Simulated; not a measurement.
# C2H4AlI: a spread of methods and bases

Aim: run C2H4AlI under a spread of inputs, and see what each costs and gives.

Program: an electronic-structure code, Gaussian basis. Level of theory: the settings change from run to run. These are calculated values, not measurements.

### 1 The relaxed structure

An earlier PBE0-D4 in a triple-zeta def2 set relaxation fixed the geometry. I takes a core potential in def2 sets; no spin-orbit term is included.

SMILES `[I][Al]1[CH2][CH2]1`, 8 atoms, charge 0, spin multiplicity 1.

Atoms are counted from 1 here; the program's logs count them from 0.

Bond lengths: I1–Al2 2.448 Å, Al2–C3 1.893 Å, Al2–C4 1.893 Å, C3–C4 1.605 Å, C3–H5 1.089 Å, C3–H6 1.089 Å, C4–H7 1.089 Å, C4–H8 1.089 Å. Angles: I1–Al2–C3 154.9°, I1–Al2–C4 154.9°, C3–Al2–C4 50.1°, Al2–C3–C4 64.9°, Al2–C3–H5 122.4°, Al2–C3–H6 122.4°, C4–C3–H5 114.3°, C4–C3–H6 114.4°, H5–C3–H6 110.0°, Al2–C4–C3 64.9°, Al2–C4–H7 122.4°, Al2–C4–H8 122.4°, C3–C4–H7 114.3°, C3–C4–H8 114.4°, H7–C4–H8 110.0°.

### 2 r2SCAN0/def2-mTZVP

Options: D3(BJ) dispersion.

File in.yaml:

```yaml
crystal:
  periodic: [false, false, false]
  atoms:
    - {symbol: I, position_ang: [-1.564918, -0.489780, 3.243644]}
    - {symbol: Al, position_ang: [-0.506330, -0.165582, 1.060729]}
    - {symbol: C, position_ang: [0.514257, 0.774131, -0.227679]}
    - {symbol: C, position_ang: [-0.043343, -0.651254, -0.709683]}
    - {symbol: H, position_ang: [1.599900, 0.837716, -0.177795]}
    - {symbol: H, position_ang: [0.116503, 1.622598, -0.781772]}
    - {symbol: H, position_ang: [-0.754011, -0.600132, -1.532782]}
    - {symbol: H, position_ang: [0.730243, -1.384699, -0.930461]}
basis:
  gaussian: {orbitals: def2-mTZVP}
hamiltonian: {xc: {name: r2SCAN0}, dispersion: d3bj}
output: {forces: true}
```

Command:

```sh
> dft run in.yaml --threads 2 --pin off --events-out ev --progress --plain --max-ram 4352MiB
```

The log of the run:

```text
Warning: the engine holds no damping parameters fitted to this dispersion correction and functional, so the run takes those fitted to r2scan0 beside the three-body term, which d3bj leaves out (hamiltonian.dispersion, under Limitations)
Functional definition: r2SCAN0
  name "r2SCAN0"
  cite "Bursch, Neugebauer, Ehlert & Grimme, J. Chem. Phys. 156, 134105 (2022) doi:10.1063/5.0086040"
  cite "Furness, Kaplan, Ning, Perdew & Sun, J. Phys. Chem. Lett. 11, 8208 (2020) doi:10.1021/acs.jpclett.0c02405"
  cite "Furness, Kaplan, Ning, Perdew & Sun, J. Phys. Chem. Lett. 11, 9248 (2020) doi:10.1021/acs.jpclett.0c03077"
  parent r2scan
  parameter a = 0.25
  parameter k0 = 0.174
  parameter k1 = 0.065
  parameter a1 = 4.9479
  exchange = (1 - a)*r2scan_x(k0 = k0, k1 = k1, a1 = a1) + a*exact_x
  correlation = r2scan_c
1022 factors; integrals over basis functions are off by at most 1.2e-3 eV
mean field evaluation 1: about -16825.3249 eV, gradient 6.3e1 eV
mean field evaluation 2: about -16801.6418 eV, gradient 1.0e2 eV
mean field evaluation 4: about -16835.2512 eV, gradient 5.0e0 eV
mean field evaluation 8: about -16835.4102 eV, gradient 2.5e-1 eV
mean field evaluation 16: about -16835.4104 eV, gradient 2.7e-5 eV
mean field -16835.41044718 eV, -618.6899224828 hartree, gradient 1.4e-5 eV, S^2 0.000000; 0 other end points of the search recorded, 0 dependent functions left out
the calculation of the forces begins
reference -16835.41045659 eV, -618.6899228288 hartree; 27, 27 occupied and 81, 81 virtual orbitals, 1022 factors
Total energy: -16835.46777358 eV, -618.6920291892 hartree
Atom 0 at    -1.564918    -0.489780     3.243644 Å, force    -0.023891    -0.007241     0.049196 eV/Å
Atom 1 at    -0.506330    -0.165582     1.060729 Å, force     0.008721     0.002560    -0.017325 eV/Å
Atom 2 at     0.514257     0.774131    -0.227679 Å, force     0.049516     0.054519    -0.050965 eV/Å
Atom 3 at    -0.043343    -0.651254    -0.709683 Å, force     0.014227    -0.035070    -0.081213 eV/Å
Atom 4 at     1.599900     0.837716    -0.177795 Å, force    -0.123041    -0.006542    -0.029228 eV/Å
Atom 5 at     0.116503     1.622598    -0.781772 Å, force     0.058650    -0.102835     0.044984 eV/Å
Atom 6 at    -0.754011    -0.600132    -1.532782 Å, force     0.099048    -0.000667     0.079018 eV/Å
Atom 7 at     0.730243    -1.384699    -0.930461 Å, force    -0.083230     0.095275     0.005534 eV/Å
Dipole moment:    -0.001857    -0.000532     0.003727 e Å
```

It took 3.7 s on 2 threads of Arm Neoverse V2, shared host.

Largest force 0.127 eV/Å, dipole 0.02 D.

### 3 wB97M-V/ANO-RCC-VTZP

Options: charge +1, multiplicity 2, coordinates scaled by 1.05.

File in.yaml:

```yaml
crystal:
  periodic: [false, false, false]
  atoms:
    - {symbol: I, position_ang: [-1.643164, -0.514269, 3.405826]}
    - {symbol: Al, position_ang: [-0.531646, -0.173861, 1.113765]}
    - {symbol: C, position_ang: [0.539970, 0.812838, -0.239063]}
    - {symbol: C, position_ang: [-0.045511, -0.683817, -0.745168]}
    - {symbol: H, position_ang: [1.679895, 0.879602, -0.186684]}
    - {symbol: H, position_ang: [0.122328, 1.703728, -0.820861]}
    - {symbol: H, position_ang: [-0.791711, -0.630139, -1.609421]}
    - {symbol: H, position_ang: [0.766755, -1.453934, -0.976984]}
basis:
  gaussian: {orbitals: ANO-RCC-VTZP}
total_charge: 1
magnetization: {spin_polarized: true, initial_magnetization: 1}
hamiltonian: {xc: {name: wB97M-V}}
output: {forces: true}
```

Same command.

The log of the run:

```text
Functional definition: wB97M-V
  name "wB97M-V"
  cite "Mardirossian & Head-Gordon, J. Chem. Phys. 144, 214110 (2016) doi:10.1063/1.4952647"
  cite "Becke, J. Chem. Phys. 107, 8554 (1997) doi:10.1063/1.475007"
  cite "Vydrov & Van Voorhis, J. Chem. Phys. 133, 244103 (2010) doi:10.1063/1.3521275"
  # Of w^i u^j: cxij and so on, Table III.
  parameter omega = 0.3/bohr
  parameter cx = 0.15
  parameter cx01 = 1.007
  parameter cx10 = 0.259
  parameter css00 = 0.443
  parameter css04 = -1.437
  parameter css10 = -4.535
  parameter css20 = -3.390
  parameter css43 = 4.278
  parameter cos00 = 1.000
  parameter cos10 = 1.358
  parameter cos20 = 2.924
  parameter cos21 = -8.812
  parameter cos60 = -1.390
  parameter cos61 = 9.142
  parameter b = 6.0
  parameter c = 0.01
  gx(w, u) = 1 - cx + cx01*u + cx10*w
  gss(w, u) = css00 + css04*u^4 + css10*w + css20*w^2 + css43*w^4*u^3
  gos(w, u) = cos00 + cos10*w + (cos20 + cos21*u)*w^2 + (cos60 + cos61*u)*w^6
  exchange = spin_sum(e_x_unif_sr(omega)*gx(b97_w, b97_u_x)) + cx*exact_x_sr(omega) + exact_x_lr(omega)
  correlation = spin_sum(e_c_pw_mod_same_spin*gss(b97_w, b97_u_same))
      + integral(e_c_pw_mod_opposite_spin*gos(b97_w_opposite, b97_u_opposite)) + vv10(b, c)
1805 factors; their error is unknown
372 factors; integrals over basis functions are off by at most 1.9e-5 eV
mean field evaluation 1: about -202337.2315 eV, gradient 4.9e1 eV
mean field evaluation 2: about -202313.4180 eV, gradient 7.5e1 eV
mean field evaluation 4: about -202351.4050 eV, gradient 7.2e0 eV
mean field evaluation 8: about -202352.2424 eV, gradient 6.9e-1 eV
mean field evaluation 16: about -202352.3667 eV, gradient 8.5e-3 eV
mean field -202352.36665664 eV, -7436.3123152713 hartree, gradient 8.6e-5 eV, S^2 0.757560; 2 other end points of the search recorded, 0 dependent functions left out
the calculation of the forces begins
reference -202352.36672071 eV, -7436.3123176255 hartree; 41, 40 occupied and 177, 178 virtual orbitals, 1805 factors
Total energy: -202352.36672071 eV, -7436.3123176255 hartree
Relativity: scalar
Atom 0 at    -1.643164    -0.514269     3.405826 Å, force     0.939185     0.287675    -1.936761 eV/Å
Atom 1 at    -0.531646    -0.173861     1.113765 Å, force    -1.231049    -0.376964     2.538939 eV/Å
Atom 2 at     0.539970     0.812838    -0.239063 Å, force     0.397817    -1.821559    -3.339379 eV/Å
Atom 3 at    -0.045511    -0.683817    -0.745168 Å, force     2.118674     2.591535    -1.849683 eV/Å
Atom 4 at     1.679895     0.879602    -0.186684 Å, force    -1.658718    -0.346285     0.584713 eV/Å
Atom 5 at     0.122328     1.703728    -0.820861 Å, force     0.052107    -1.251926     1.282478 eV/Å
Atom 6 at    -0.791711    -0.630139    -1.609421 Å, force     0.547477     0.006347     1.706763 eV/Å
Atom 7 at     0.766755    -1.453934    -0.976984 Å, force    -1.165493     0.911178     1.012930 eV/Å
Dipole moment:     0.792012     0.242530    -1.633226 e Å
```

Wall time 78 s (2 threads of Arm Neoverse V2, shared host); peak memory 1.3 GiB.

Largest force 3.825 eV/Å, ⟨S²⟩ 0.758.

### 4 CAM-B3LYP/ANO-RCC-VTZP

This run has D3(BJ) dispersion, the search for lower states set to full.

File in.yaml:

```yaml
crystal:
  periodic: [false, false, false]
  atoms:
    - {symbol: I, position_ang: [-1.564918, -0.489780, 3.243644]}
    - {symbol: Al, position_ang: [-0.506330, -0.165582, 1.060729]}
    - {symbol: C, position_ang: [0.514257, 0.774131, -0.227679]}
    - {symbol: C, position_ang: [-0.043343, -0.651254, -0.709683]}
    - {symbol: H, position_ang: [1.599900, 0.837716, -0.177795]}
    - {symbol: H, position_ang: [0.116503, 1.622598, -0.781772]}
    - {symbol: H, position_ang: [-0.754011, -0.600132, -1.532782]}
    - {symbol: H, position_ang: [0.730243, -1.384699, -0.930461]}
basis:
  gaussian: {orbitals: ANO-RCC-VTZP}
hamiltonian: {xc: {name: CAM-B3LYP}, dispersion: d3bj}
scf: {lower_state_search: full}
output: {forces: true}
```

Same command.

The log of the run:

```text
Functional definition: CAM-B3LYP
  name "CAM-B3LYP"
  cite "Yanai, Tew & Handy, Chem. Phys. Lett. 393, 51 (2004) doi:10.1016/j.cplett.2004.06.011"
  cite "Iikura, Tsuneda, Yanai & Hirao, J. Chem. Phys. 115, 3540 (2001) doi:10.1063/1.1383587"
  cite "Becke, Phys. Rev. A 38, 3098 (1988) doi:10.1103/PhysRevA.38.3098"
  cite "Lee, Yang & Parr, Phys. Rev. B 37, 785 (1988) doi:10.1103/PhysRevB.37.785"
  cite "Vosko, Wilk & Nusair, Can. J. Phys. 58, 1200 (1980) doi:10.1139/p80-159"
  parameter alpha = 0.19
  parameter beta = 0.46
  parameter omega = 0.33/bohr
  parameter ac = 0.81
  # Exact exchange under (alpha + beta erf(omega r))/r, Becke's under what is left of 1/r.
  exchange = (1 - alpha - beta)*b88_x + beta*b88_x_sr(omega) + alpha*exact_x + beta*exact_x_lr(omega)
  correlation = (1 - ac)*vwn5_c + ac*lyp_c
1817 factors; their error is unknown
419 factors; integrals over basis functions are off by at most 1.6e-5 eV
mean field evaluation 1: about -202376.6562 eV, gradient 6.0e1 eV
mean field evaluation 2: about -202369.0488 eV, gradient 7.7e1 eV
mean field evaluation 4: about -202385.4901 eV, gradient 3.2e0 eV
mean field evaluation 8: about -202385.4986 eV, gradient 2.9e-2 eV
mean field evaluation 16: about -202385.6089 eV, gradient 2.6e-5 eV
mean field -202385.60893047 eV, -7437.5339463018 hartree, gradient 2.6e-5 eV, S^2 0.000000; 0 other end points of the search recorded, 0 dependent functions left out
the calculation of the forces begins
reference -202385.60907899 eV, -7437.5339517601 hartree; 41, 41 occupied and 177, 177 virtual orbitals, 1817 factors
Total energy: -202385.76075875 eV, -7437.5395258884 hartree
Relativity: scalar
Atom 0 at    -1.564918    -0.489780     3.243644 Å, force     0.024894     0.007702    -0.051407 eV/Å
Atom 1 at    -0.506330    -0.165582     1.060729 Å, force     0.072714     0.022128    -0.149266 eV/Å
Atom 2 at     0.514257     0.774131    -0.227679 Å, force     0.036481     0.122674     0.069923 eV/Å
Atom 3 at    -0.043343    -0.651254    -0.709683 Å, force    -0.063076    -0.130867    -0.015836 eV/Å
Atom 4 at     1.599900     0.837716    -0.177795 Å, force    -0.123822    -0.004890    -0.014808 eV/Å
Atom 5 at     0.116503     1.622598    -0.781772 Å, force     0.052038    -0.098151     0.057000 eV/Å
Atom 6 at    -0.754011    -0.600132    -1.532782 Å, force     0.088592    -0.005759     0.087763 eV/Å
Atom 7 at     0.730243    -1.384699    -0.930461 Å, force    -0.087821     0.087163     0.016630 eV/Å
Dipole moment:    -0.013525    -0.004101     0.027787 e Å
```

It took 24 s on 2 threads of Arm Neoverse V2, shared host; peak memory 1.2 GiB.

Largest force 0.168 eV/Å, dipole 0.15 D.

[end of part 1 of 2]
